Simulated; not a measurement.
# CaAu5: energies, forces and stress near the listed structure

A set of self-consistent runs on CaAu5 under swapped elements, distortions that keep the symmetry, to map its energy surface near the listed cell.

The COD entry's cell or inner coordinates are ideal or old and differ from later refinements, so a difference from it is no clean test against experiment.

Program: an electronic-structure code. Level of theory: DFT PBE, scalar-relativistic, plane waves, PAW. These are calculated values, not measurements.

### 1 The system as given

It takes space group F-43m (No. 216, cubic). Conventional cell: a = 7.747 Å, b = 7.747 Å, c = 7.747 Å, α = 90.00°, β = 90.00°, γ = 90.00°. Ca (site symmetry -43m) has 16 Au at 3.21 to 3.35 Å as nearest neighbours. Au (site symmetry -43m) is surrounded by 12 Au at 3.21 Å and 4 Ca at 3.35 Å. Around Au (site symmetry 3m) lie 6 Au at 2.74 Å.

Coordinates:

```xyz
6
Lattice="0.0000 3.8735 3.8735 3.8735 0.0000 3.8735 3.8735 3.8735 0.0000" Properties=species:S:1:pos:R:3 pbc="T T T"
Ca    0.0000    0.0000    0.0000
Au    5.8102    5.8102    5.8102
Au    4.8419    2.9051    4.8419
Au    4.8419    4.8419    2.9051
Au    2.9051    2.9051    2.9051
Au    2.9051    4.8419    4.8419
```

The structure comes from the Crystallography Open Database.

### 2 One element swapped, cell strained: Au → W, first probe

What differs from the listed cell: W takes all sites of Au, and lengths are scaled by 1.091 as a first guess of the size; strain xx, yy, zz, yz, xz, xy = -0.4, -0.4, -0.4, +0.0, +0.0, +0.0 %; atoms moved by 0.15 Å root mean square, at most 0.18 Å.

input.yaml reads:

```yaml
crystal:
  lattice:
    - [0.0, 4.2105676259, 4.2105676259]
    - [4.2105676259, 0.0, 4.2105676259]
    - [4.2105676259, 4.2105676259, 0.0]
  atoms:
    - { symbol: Ca, position: [0.0, 0.0, 0.0] }
    - { symbol: W, position: [0.75, 0.75, 0.75] }
    - { symbol: W, position: [0.3613087625, 0.9160737126, 0.3613087625] }
    - { symbol: W, position: [0.3613087625, 0.3613087625, 0.9160737126] }
    - { symbol: W, position: [0.3613087625, 0.3613087625, 0.3613087625] }
    - { symbol: W, position: [0.9160737126, 0.3613087625, 0.3613087625] }
basis:
  ecutwfc: 420
kpoints:
  mp_grid: { grid: [4, 4, 4] }
hamiltonian:
  xc: pbe
scf:
  occupations: { method: gaussian, width: 0.1 }
output:
  forces: true
  stress: true
  eigenvalues: true
```

The run is started by

```console
$ dft run input.yaml --threads 1 --pin off --max-ram 1331MiB --backend cpu --events-out ev --progress --plain --runs-dir out
```

The log of the run (excerpt; [...] marks lines left out):

```text
[...]
SCF converged after 7 iterations
Free energy (F): -53732.252113 eV
[...]
E sigma→0 (E₀):  -53732.246867 eV
Entropy (-TS):   -0.010492 eV (-1.749 meV/atom)
Fermi energy:    12.221588 eV
[...]
--- Forces (eV/Å), atoms counted from 1 ---
  atom   1  Ca     0.00000000    -0.00000000     0.00000000
  atom   2  W      0.00000000    -0.00000000     0.00000000
  atom   3  W     -0.78567719     0.78567719    -0.78567719
  atom   4  W     -0.78567719    -0.78567719     0.78567719
  atom   5  W      0.78567719     0.78567719     0.78567719
  atom   6  W      0.78567719    -0.78567719    -0.78567719
[...]
--- Stress (GPa, compression-positive) ---
      -25.766750       0.000000       0.000000
       -0.000000     -25.766750      -0.000000
        0.000000      -0.000000     -25.766750
  P = ⅓ Tr σ = -25.7668 GPa (-257.668 kbar)
--- Band table (eV; the first three rows and the last of 8) ---
[...]
```

Run time: 8 s. Hardware: 1 thread of an Arm CPU, shared host; peak memory 0.34 GiB.

### 3 One element swapped, cell strained: Au → W

input.yaml, as its differences from that of step 2:

```diff
@@ -15,3 +15,3 @@
 kpoints:
-  mp_grid: { grid: [4, 4, 4] }
+  mp_grid: { grid: [8, 8, 8] }
 hamiltonian:
```

The run is started by

```console
$ dft run input.yaml --threads 1 --pin off --max-ram 1331MiB --backend cpu --events-out ev --progress --plain --runs-dir out
```

The log of the run (excerpt; [...] marks lines left out):

```text
Warning: RAYON_NUM_THREADS=1 ignored (pool sized by the plan → 1); use --threads N
[...]
Pseudopotentials: kind: paw
Pseudopotential: Ca, paw, valence charge 10, recommended cutoff 420 eV (normal), Ca.paw
Pseudopotential: W, paw, valence charge 14, recommended cutoff 420 eV (normal), W.paw
Functional definition: PBE
[...]
Crystal: 6 atoms, lattice volume = 149.297 Å³
Basis set: ecut = 420 eV, 2891 PW (Γ), exchange–correlation on 80×80×80 points (8 copies of the dense FFT grid, shifted against one another)
Bands: 48, of which v1, the nominal top of the filled ones, is band 40 counted from 1 (39 counted from 0)
Symmetry: 24 space group operations
Space group: F-43m (ITA 216), of the structure as read, at distance tolerance 5.3e-5 Å
k-points: 29 of 512 (time reversal used)
[...]
SCF iter   1: F=—  HF=-53732.260830 eV  |F-HF|=—  |Δ(HF+E_count)|=         —  Δρ=6.74e-3  dr2=1.10e-1  ethr=1.77e-3  ⟨swp⟩=5.7  Hψ=5412  notcnv=0
[...]
SCF iter   7: F=-53732.238334 eV  HF=-53732.238334 eV  |F-HF|=2.82e-8  |Δ(HF+E_count)|=   3.23e-7  Δρ=4.55e-6  dr2=4.89e-8  ethr=1.25e-10  ⟨swp⟩=7.9  Hψ=5957  notcnv=0
[...]
SCF converged after 7 iterations
Free energy (F): -53732.238334 eV
[...]
E sigma→0 (E₀):  -53732.227657 eV
Entropy (-TS):   -0.021354 eV (-3.559 meV/atom)
Fermi energy:    12.208819 eV
[...]
--- Forces (eV/Å), atoms counted from 1 ---
  atom   1  Ca     0.00000000    -0.00000000     0.00000000
  atom   2  W      0.00000000    -0.00000000     0.00000000
  atom   3  W     -0.80718416     0.80718416    -0.80718416
  atom   4  W     -0.80718416    -0.80718416     0.80718416
  atom   5  W      0.80718416     0.80718416     0.80718416
  atom   6  W      0.80718416    -0.80718416    -0.80718416
[...]
--- Stress (GPa, compression-positive) ---
      -25.539325      -0.000000       0.000000
       -0.000000     -25.539325      -0.000000
        0.000000      -0.000000     -25.539325
  P = ⅓ Tr σ = -25.5393 GPa (-255.393 kbar)
--- Band table (eV; the first three rows and the last of 29) ---
[...]
```

Run time: 30 s. Hardware: 1 thread of an Arm CPU, shared host; peak memory 0.42 GiB.

### 4 A change within the space group

The change: strain xx, yy, zz, yz, xz, xy = +0.3, +0.3, +0.3, +0.0, +0.0, +0.0 %; atoms moved by 0.10 Å root mean square, at most 0.12 Å.

input.yaml reads:

```yaml
crystal:
  lattice:
    - [0.0, 3.886941045, 3.886941045]
    - [3.886941045, 0.0, 3.886941045]
    - [3.886941045, 3.886941045, 0.0]
  atoms:
    - { symbol: Ca, position: [0.0, 0.0, 0.0] }
    - { symbol: Au, position: [0.75, 0.75, 0.75] }
    - { symbol: Au, position: [0.3841274917, 0.8476175249, 0.3841274917] }
    - { symbol: Au, position: [0.3841274917, 0.3841274917, 0.8476175249] }
    - { symbol: Au, position: [0.3841274917, 0.3841274917, 0.3841274917] }
    - { symbol: Au, position: [0.8476175249, 0.3841274917, 0.3841274917] }
basis:
  ecutwfc: 420
kpoints:
  mp_grid: { grid: [8, 8, 8] }
hamiltonian:
  xc: pbe
scf:
  occupations: { method: gaussian, width: 0.1 }
output:
  forces: true
  stress: true
  eigenvalues: true
  populations: true
```

The run is started by

```console
$ dft run input.yaml --threads 1 --pin off --max-ram 1331MiB --backend cpu --events-out ev --progress --plain --runs-dir out
```

The log of the run (excerpt; [...] marks lines left out):

```text
Warning: RAYON_NUM_THREADS=1 ignored (pool sized by the plan → 1); use --threads N
[...]
Pseudopotentials: kind: paw
Pseudopotential: Ca, paw, valence charge 10, recommended cutoff 420 eV (normal), Ca.paw
Pseudopotential: Au, paw, valence charge 19, recommended cutoff 420 eV (normal), Au.paw
Functional definition: PBE
[...]
Crystal: 6 atoms, lattice volume = 117.450 Å³
Basis set: ecut = 420 eV, 2277 PW (Γ), exchange–correlation on 80×80×80 points (8 copies of the dense FFT grid, shifted against one another)
Bands: 63, of which v1, the nominal top of the filled ones, is band 53 counted from 1 (52 counted from 0)
Symmetry: 24 space group operations
Space group: F-43m (ITA 216), of the structure as read, at distance tolerance 4.9e-5 Å
k-points: 29 of 512 (time reversal used)
[...]
Free energy (F): -67564.882702 eV
[...]
E sigma→0 (E₀):  -67564.878370 eV
Entropy (-TS):   -0.008664 eV (-1.444 meV/atom)
Fermi energy:    17.019283 eV
[...]
--- Forces (eV/Å), atoms counted from 1 ---
  atom   1  Ca     0.00000000    -0.00000000     0.00000000
  atom   2  Au    -0.00000000     0.00000000    -0.00000000
  atom   3  Au     2.85615454    -2.85615454     2.85615454
  atom   4  Au     2.85615454     2.85615454    -2.85615454
  atom   5  Au    -2.85615454    -2.85615454    -2.85615454
  atom   6  Au    -2.85615454     2.85615454     2.85615454
[...]
--- Stress (GPa, compression-positive) ---
        9.604847       0.000000       0.000000
       -0.000000       9.604847      -0.000000
        0.000000      -0.000000       9.604847
  P = ⅓ Tr σ = 9.6048 GPa (96.048 kbar)
--- Band table (eV; the first three rows and the last of 29) ---
[...]
--- Löwdin populations: 6 sites ---
  site symbol       q [e]
     0     Ca      8.7863
     1     Au     19.1989
     2     Au     18.9636
     3     Au     18.9636
     4     Au     18.9636
     5     Au     18.9636
  spilling = 0.011053 (of n_electrons = 105.000000)
```

Run time: 44 s. Hardware: 1 thread of an Arm CPU, shared host; peak memory 0.42 GiB.

By site:

| atom | Löwdin electrons |
| --- | --- |
| Ca1 | 8.79 |
| Au2 | 19.20 |
| Au3 | 18.96 |
| Au4 | 18.96 |
| Au5 | 18.96 |
| Au6 | 18.96 |

The Löwdin counts miss 1.16 of the 105 electrons, which the atomic orbitals do not span, so they are no charges.

### 5 A distortion that keeps the symmetry

The change: strain xx, yy, zz, yz, xz, xy = -1.2, -1.2, -1.2, +0.0, +0.0, +0.0 %; atoms moved by 0.25 Å root mean square, at most 0.31 Å.

input.yaml reads:

```yaml
crystal:
  lattice:
    - [0.0, 3.82732788, 3.82732788]
    - [3.82732788, 0.0, 3.82732788]
    - [3.82732788, 3.82732788, 0.0]
  atoms:
    - { symbol: Ca, position: [0.0, 0.0, 0.0] }
    - { symbol: Au, position: [0.75, 0.75, 0.75] }
    - { symbol: Au, position: [0.3521812708, 0.9434561877, 0.3521812708] }
    - { symbol: Au, position: [0.3521812708, 0.3521812708, 0.9434561877] }
    - { symbol: Au, position: [0.3521812708, 0.3521812708, 0.3521812708] }
    - { symbol: Au, position: [0.9434561877, 0.3521812708, 0.3521812708] }
basis:
  ecutwfc: 420
kpoints:
  mp_grid: { grid: [8, 8, 8] }
hamiltonian:
  xc: pbe
scf:
  occupations: { method: gaussian, width: 0.1 }
output:
  forces: true
  stress: true
  eigenvalues: true
```

The run is started by

```console
$ dft run input.yaml --threads 1 --pin off --max-ram 1331MiB --backend cpu --events-out ev --progress --plain --runs-dir out
```

The log of the run (excerpt; [...] marks lines left out):

```text
Warning: RAYON_NUM_THREADS=1 ignored (pool sized by the plan → 1); use --threads N
[...]
Pseudopotentials: kind: paw
Pseudopotential: Ca, paw, valence charge 10, recommended cutoff 420 eV (normal), Ca.paw
Pseudopotential: Au, paw, valence charge 19, recommended cutoff 420 eV (normal), Au.paw
Functional definition: PBE
[...]
Crystal: 6 atoms, lattice volume = 112.129 Å³
Basis set: ecut = 420 eV, 2133 PW (Γ), exchange–correlation on 80×80×80 points (8 copies of the dense FFT grid, shifted against one another)
Bands: 63, of which v1, the nominal top of the filled ones, is band 53 counted from 1 (52 counted from 0)
Symmetry: 24 space group operations
Space group: F-43m (ITA 216), of the structure as read, at distance tolerance 4.8e-5 Å
k-points: 29 of 512 (time reversal used)
[...]
SCF iter   1: F=—  HF=-67553.993711 eV  |F-HF|=—  |Δ(HF+E_count)|=         —  Δρ=4.58e-3  dr2=1.21e-2  ethr=1.77e-3  ⟨swp⟩=8.0  Hψ=7777  notcnv=0  defer=14
[...]
SCF iter   7: F=-67553.995634 eV  HF=-67553.995634 eV  |F-HF|=3.13e-8  |Δ(HF+E_count)|=   1.11e-7  Δρ=5.98e-6  dr2=5.02e-8  ethr=9.52e-11  ⟨swp⟩=8.0  Hψ=9410  notcnv=0
[...]
SCF converged after 7 iterations
Free energy (F): -67553.995634 eV
[...]
E sigma→0 (E₀):  -67553.989677 eV
Entropy (-TS):   -0.011915 eV (-1.986 meV/atom)
Fermi energy:    18.142403 eV
[...]
--- Forces (eV/Å), atoms counted from 1 ---
  atom   1  Ca     0.00000000    -0.00000000    -0.00000000
  atom   2  Au    -0.00000000     0.00000000    -0.00000000
  atom   3  Au   -14.74696376    14.74696376   -14.74696376
  atom   4  Au   -14.74696376   -14.74696376    14.74696376
  atom   5  Au    14.74696376    14.74696376    14.74696376
  atom   6  Au    14.74696376   -14.74696376   -14.74696376
[...]
--- Stress (GPa, compression-positive) ---
       62.042317       0.000000       0.000000
        0.000000      62.042317      -0.000000
       -0.000000      -0.000000      62.042317
  P = ⅓ Tr σ = 62.0423 GPa (620.423 kbar)
--- Band table (eV; the first three rows and the last of 29) ---
[...]
```

It took 33 s on 1 thread of an Arm CPU, shared host; peak memory 0.42 GiB.

### 6 One element swapped, cell strained: Au → Ir, first probe

Against the listed cell: Ir takes all sites of Au, and lengths are scaled by 1.018 as a first guess of the size; strain xx, yy, zz, yz, xz, xy = -0.4, -0.4, -0.4, +0.0, +0.0, +0.0 %; atoms moved by 0.06 Å root mean square, at most 0.07 Å.

input.yaml reads:

```yaml
crystal:
  lattice:
    - [0.0, 3.926517762, 3.926517762]
    - [3.926517762, 0.0, 3.926517762]
    - [3.926517762, 3.926517762, 0.0]
  atoms:
    - { symbol: Ca, position: [0.0, 0.0, 0.0] }
    - { symbol: Ir, position: [0.75, 0.75, 0.75] }
    - { symbol: Ir, position: [0.369523505, 0.891429485, 0.369523505] }
    - { symbol: Ir, position: [0.369523505, 0.369523505, 0.891429485] }
    - { symbol: Ir, position: [0.369523505, 0.369523505, 0.369523505] }
    - { symbol: Ir, position: [0.891429485, 0.369523505, 0.369523505] }
basis:
  ecutwfc: 420
kpoints:
  mp_grid: { grid: [4, 4, 4] }
hamiltonian:
  xc: pbe
scf:
  occupations: { method: gaussian, width: 0.1 }
output:
  forces: true
  stress: true
  eigenvalues: true
```

The run is started by

```console
$ dft run input.yaml --threads 1 --pin off --max-ram 1331MiB --backend cpu --events-out ev --progress --plain --runs-dir out
```

The log of the run (excerpt; [...] marks lines left out):

```text
Warning: RAYON_NUM_THREADS=1 ignored (pool sized by the plan → 1); use --threads N
[...]
Pseudopotentials: kind: paw
Pseudopotential: Ca, paw, valence charge 10, recommended cutoff 420 eV (normal), Ca.paw
Pseudopotential: Ir, paw, valence charge 17, recommended cutoff 420 eV (normal), Ir.paw
Functional definition: PBE
[...]
Crystal: 6 atoms, lattice volume = 121.075 Å³
Basis set: ecut = 420 eV, 2421 PW (Γ), exchange–correlation on 80×80×80 points (8 copies of the dense FFT grid, shifted against one another)
Bands: 57, of which v1, the nominal top of the filled ones, is band 48 counted from 1 (47 counted from 0)
Symmetry: 24 space group operations
Space group: F-43m (ITA 216), of the structure as read, at distance tolerance 4.9e-5 Å
k-points: 8 of 64 (time reversal used)
[...]
SCF iter   1: F=—  HF=-61489.913291 eV  |F-HF|=—  |Δ(HF+E_count)|=         —  Δρ=7.43e-3  dr2=3.41e-2  ethr=1.77e-3  ⟨swp⟩=6.8  Hψ=1662  notcnv=0
[...]
SCF iter   7: F=-61489.911618 eV  HF=-61489.911618 eV  |F-HF|=2.01e-8  |Δ(HF+E_count)|=   4.07e-8  Δρ=2.91e-6  dr2=2.68e-8  ethr=1.05e-10  ⟨swp⟩=7.8  Hψ=1576  notcnv=0
[...]
SCF converged after 7 iterations
Free energy (F): -61489.911618 eV
[...]
E sigma→0 (E₀):  -61489.885442 eV
Entropy (-TS):   -0.052353 eV (-8.725 meV/atom)
Fermi energy:    15.303967 eV
[...]
--- Forces (eV/Å), atoms counted from 1 ---
  atom   1  Ca     0.00000000    -0.00000000    -0.00000000
  atom   2  Ir    -0.00000000     0.00000000     0.00000000
  atom   3  Ir    -0.73061722     0.73061722    -0.73061722
  atom   4  Ir    -0.73061722    -0.73061722     0.73061722
  atom   5  Ir     0.73061722     0.73061722     0.73061722
  atom   6  Ir     0.73061722    -0.73061722    -0.73061722
[...]
--- Stress (GPa, compression-positive) ---
      -23.198774      -0.000000       0.000000
       -0.000000     -23.198774      -0.000000
        0.000000      -0.000000     -23.198774
  P = ⅓ Tr σ = -23.1988 GPa (-231.988 kbar)
--- Band table (eV; the first three rows and the last of 8) ---
[...]
```

It took 7.2 s on 1 thread of an Arm CPU, shared host; peak memory 0.34 GiB.

### 7 Substitution of an element, cell strained: Au → Ir

input.yaml, as its differences from that of step 6:

```diff
@@ -15,3 +15,3 @@
 kpoints:
-  mp_grid: { grid: [4, 4, 4] }
+  mp_grid: { grid: [8, 8, 8] }
 hamiltonian:
@@ -24 +24,2 @@
   eigenvalues: true
+  populations: true
```

The run is started by

```console
$ dft run input.yaml --threads 1 --pin off --max-ram 1331MiB --backend cpu --events-out ev --progress --plain --runs-dir out
```

The log of the run (excerpt; [...] marks lines left out):

```text
Warning: RAYON_NUM_THREADS=1 ignored (pool sized by the plan → 1); use --threads N
[...]
Pseudopotentials: kind: paw
Pseudopotential: Ca, paw, valence charge 10, recommended cutoff 420 eV (normal), Ca.paw
Pseudopotential: Ir, paw, valence charge 17, recommended cutoff 420 eV (normal), Ir.paw
Functional definition: PBE
[...]
Crystal: 6 atoms, lattice volume = 121.075 Å³
Basis set: ecut = 420 eV, 2421 PW (Γ), exchange–correlation on 80×80×80 points (8 copies of the dense FFT grid, shifted against one another)
Bands: 57, of which v1, the nominal top of the filled ones, is band 48 counted from 1 (47 counted from 0)
Symmetry: 24 space group operations
Space group: F-43m (ITA 216), of the structure as read, at distance tolerance 4.9e-5 Å
k-points: 29 of 512 (time reversal used)
[...]
Free energy (F): -61489.908952 eV
[...]
E sigma→0 (E₀):  -61489.872983 eV
Entropy (-TS):   -0.071937 eV (-11.989 meV/atom)
Fermi energy:    15.260418 eV
[...]
--- Forces (eV/Å), atoms counted from 1 ---
  atom   1  Ca     0.00000000    -0.00000000    -0.00000000
  atom   2  Ir    -0.00000000     0.00000000    -0.00000000
  atom   3  Ir    -0.69694284     0.69694284    -0.69694284
  atom   4  Ir    -0.69694284    -0.69694284     0.69694284
  atom   5  Ir     0.69694284     0.69694284     0.69694284
  atom   6  Ir     0.69694284    -0.69694284    -0.69694284
[...]
--- Stress (GPa, compression-positive) ---
      -23.119739       0.000000       0.000000
        0.000000     -23.119739      -0.000000
        0.000000      -0.000000     -23.119739
  P = ⅓ Tr σ = -23.1197 GPa (-231.197 kbar)
--- Band table (eV; the first three rows and the last of 29) ---
[...]
--- Löwdin populations: 6 sites ---
  site symbol       q [e]
     0     Ca      8.6886
     1     Ir     16.9549
     2     Ir     17.0372
     3     Ir     17.0372
     4     Ir     17.0372
     5     Ir     17.0372
  spilling = 0.012713 (of n_electrons = 95.000000)
```

Run time: 35 s. Hardware: 1 thread of an Arm CPU, shared host; peak memory 0.41 GiB.

Site by site:

| atom | Löwdin electrons |
| --- | --- |
| Ca1 | 8.69 |
| Ir2 | 16.95 |
| Ir3 | 17.04 |
| Ir4 | 17.04 |
| Ir5 | 17.04 |
| Ir6 | 17.04 |

The Löwdin counts miss 1.21 of the 95 electrons, which the atomic orbitals do not span, so they are no charges.

### 8 Summary of results

| step | case | energy (meV/atom) | pressure (GPa) | largest force (eV/Å) | gap on the mesh (eV) |
| --- | --- | --- | --- | --- | --- |
|  | listed cell, run earlier | 0 | 5.1 | 0.14 | 0.00 |
| 3 | one element swapped, cell strained: Au → W | n/a | -25.5 | 1.40 | 0.00 |
| 4 | a change within the space group | +179.2 | 9.6 | 4.95 | 0.00 |
| 5 | a distortion that keeps the symmetry | +1994.0 | 62.0 | 25.54 | 0.00 |
| 7 | substitution of an element, cell strained: Au → Ir | n/a | -23.1 | 1.21 | 0.00 |

Energies are counted from the listed cell, with the smearing taken to zero. Other atoms or functionals have another zero of energy (n/a). A gap of 0.00 means none on the mesh at this level.

At the listed geometry the pressure is 5.1 GPa and the largest force 0.14 eV/Å: not this functional's equilibrium. No comparable point lies below the listed cell. The costliest is step 5, at 1994 meV/atom. Among the distorted cells of the listed formula and level the largest force, 25.54 eV/Å, comes in step 5, shared by 4 atoms. The distorted cells of the listed formula and level show no gap on the mesh. The runs treat Au, Ir, W without spin-orbit coupling. Where forces pass 15 eV/Å atoms stand far too close, the PAW spheres overlap strongly and those numbers are rough.
